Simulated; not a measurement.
**Ga4As3N: one candidate of a structure search**

The task: take a trial cell of Ga4As3N to zero force and stress.

Program: an electronic-structure code. Level of theory: DFT PBE, scalar-relativistic, plane waves, PAW. These are calculated values, not measurements.

## Step 1: The structure to begin with

The structure is tetragonal, space group P-4m2 (No. 115). Conventional cell: a = 3.807 Å, b = 3.807 Å, c = 10.769 Å, α = 90.00°, β = 90.00°, γ = 90.00°. Around Ga (site symmetry 2mm) lie 2 As at 2.33 Å and 2 N at 2.33 Å. Ga (site symmetry 2mm) is surrounded by 4 As at 2.33 Å. As (site symmetry 2mm) has 4 Ga at 2.33 Å as nearest neighbours. As (site symmetry -4m2) is surrounded by 4 Ga at 2.33 Å. N (site symmetry -4m2) is surrounded by 4 Ga at 2.33 Å.

As a file:

```
Ga As N
1.0
     3.80726    0.00000    0.00000
     0.00000    3.80726    0.00000
     0.00000    0.00000   10.76855
Ga As N
4 3 1
Direct
  0.50000 0.00000 0.62500
  0.00000 0.50000 0.87500
  0.50000 0.00000 0.12500
  0.00000 0.50000 0.37500
  0.00000 0.00000 0.75000
  0.50000 0.50000 0.00000
  0.00000 0.00000 0.25000
  0.50000 0.50000 0.50000
```

The start is an ordering of an alloy on its end members' structure types: elements ordered on the sites of the GaN type, As/N on N (P-4m2, No. 115).

## Step 2: Probe: one point on a coarse mesh

input.yaml

```yaml
crystal:
  lattice:
    - [3.80725825, 0.0, 0.0]
    - [0.0, 3.80725825, 0.0]
    - [0.0, 0.0, 10.76855251]
  atoms:
    - { symbol: Ga, position: [0.5, 0.0, 0.625] }
    - { symbol: Ga, position: [0.0, 0.5, 0.875] }
    - { symbol: Ga, position: [0.5, 0.0, 0.125] }
    - { symbol: Ga, position: [0.0, 0.5, 0.375] }
    - { symbol: As, position: [0.0, 0.0, 0.75] }
    - { symbol: As, position: [0.5, 0.5, 0.0] }
    - { symbol: As, position: [0.0, 0.0, 0.25] }
    - { symbol: "N", position: [0.5, 0.5, 0.5] }
basis:
  ecutwfc: 420
kpoints:
  mp_grid: { grid: [4, 4, 2] }
hamiltonian:
  xc: pbe
scf:
  occupations: { method: gaussian, width: 0.1 }
  lower_state_search: "off"
output:
  forces: true
  stress: true
  eigenvalues: true
```

Command:

```sh
$ dft run input.yaml --threads 1 --pin off --max-ram 2560MiB --backend cpu --events-out ev --progress --plain --runs-dir out
```

Output, shortened:

```text
[...]
SCF converged after 8 iterations
Free energy (F): -30083.978107 eV
[...]
E sigma→0 (E₀):  -30083.978107 eV
Entropy (-TS):   -0.000000 eV (-0.000 meV/atom)
Fermi energy:    8.927974 eV
[...]
--- Forces (eV/Å), atoms counted from 1 ---
  atom   1  Ga     0.00000000     0.00000000    -3.54402505
  atom   2  Ga     0.00000000    -0.00000000    -0.04511125
  atom   3  Ga     0.00000000     0.00000000     0.04511125
  atom   4  Ga     0.00000000    -0.00000000     3.54402505
  atom   5  As    -0.00000000    -0.00000000    -0.36100304
  atom   6  As    -0.00000000    -0.00000000     0.00000000
  atom   7  As    -0.00000000    -0.00000000     0.36100304
  atom   8  N     -0.00000000     0.00000000     0.00000000
[...]
--- Stress (GPa, compression-positive) ---
        7.746146       0.000000       0.000000
        0.000000       7.746146       0.000000
        0.000000       0.000000       5.552691
  P = ⅓ Tr σ = 7.0150 GPa (70.150 kbar)
--- Band table (eV; the first three rows and the last of 12) ---
[...]
```

Wall time 16 s (1 thread of AMD EPYC (Zen 3), shared host); peak memory 0.42 GiB.

Read-out: pressure 7.0 GPa, largest force 3.54 eV/Å, gap on this mesh 0.63 eV. A guess like this is first relaxed loosely on the coarse mesh.

(Part 1 of 3 ends here.)
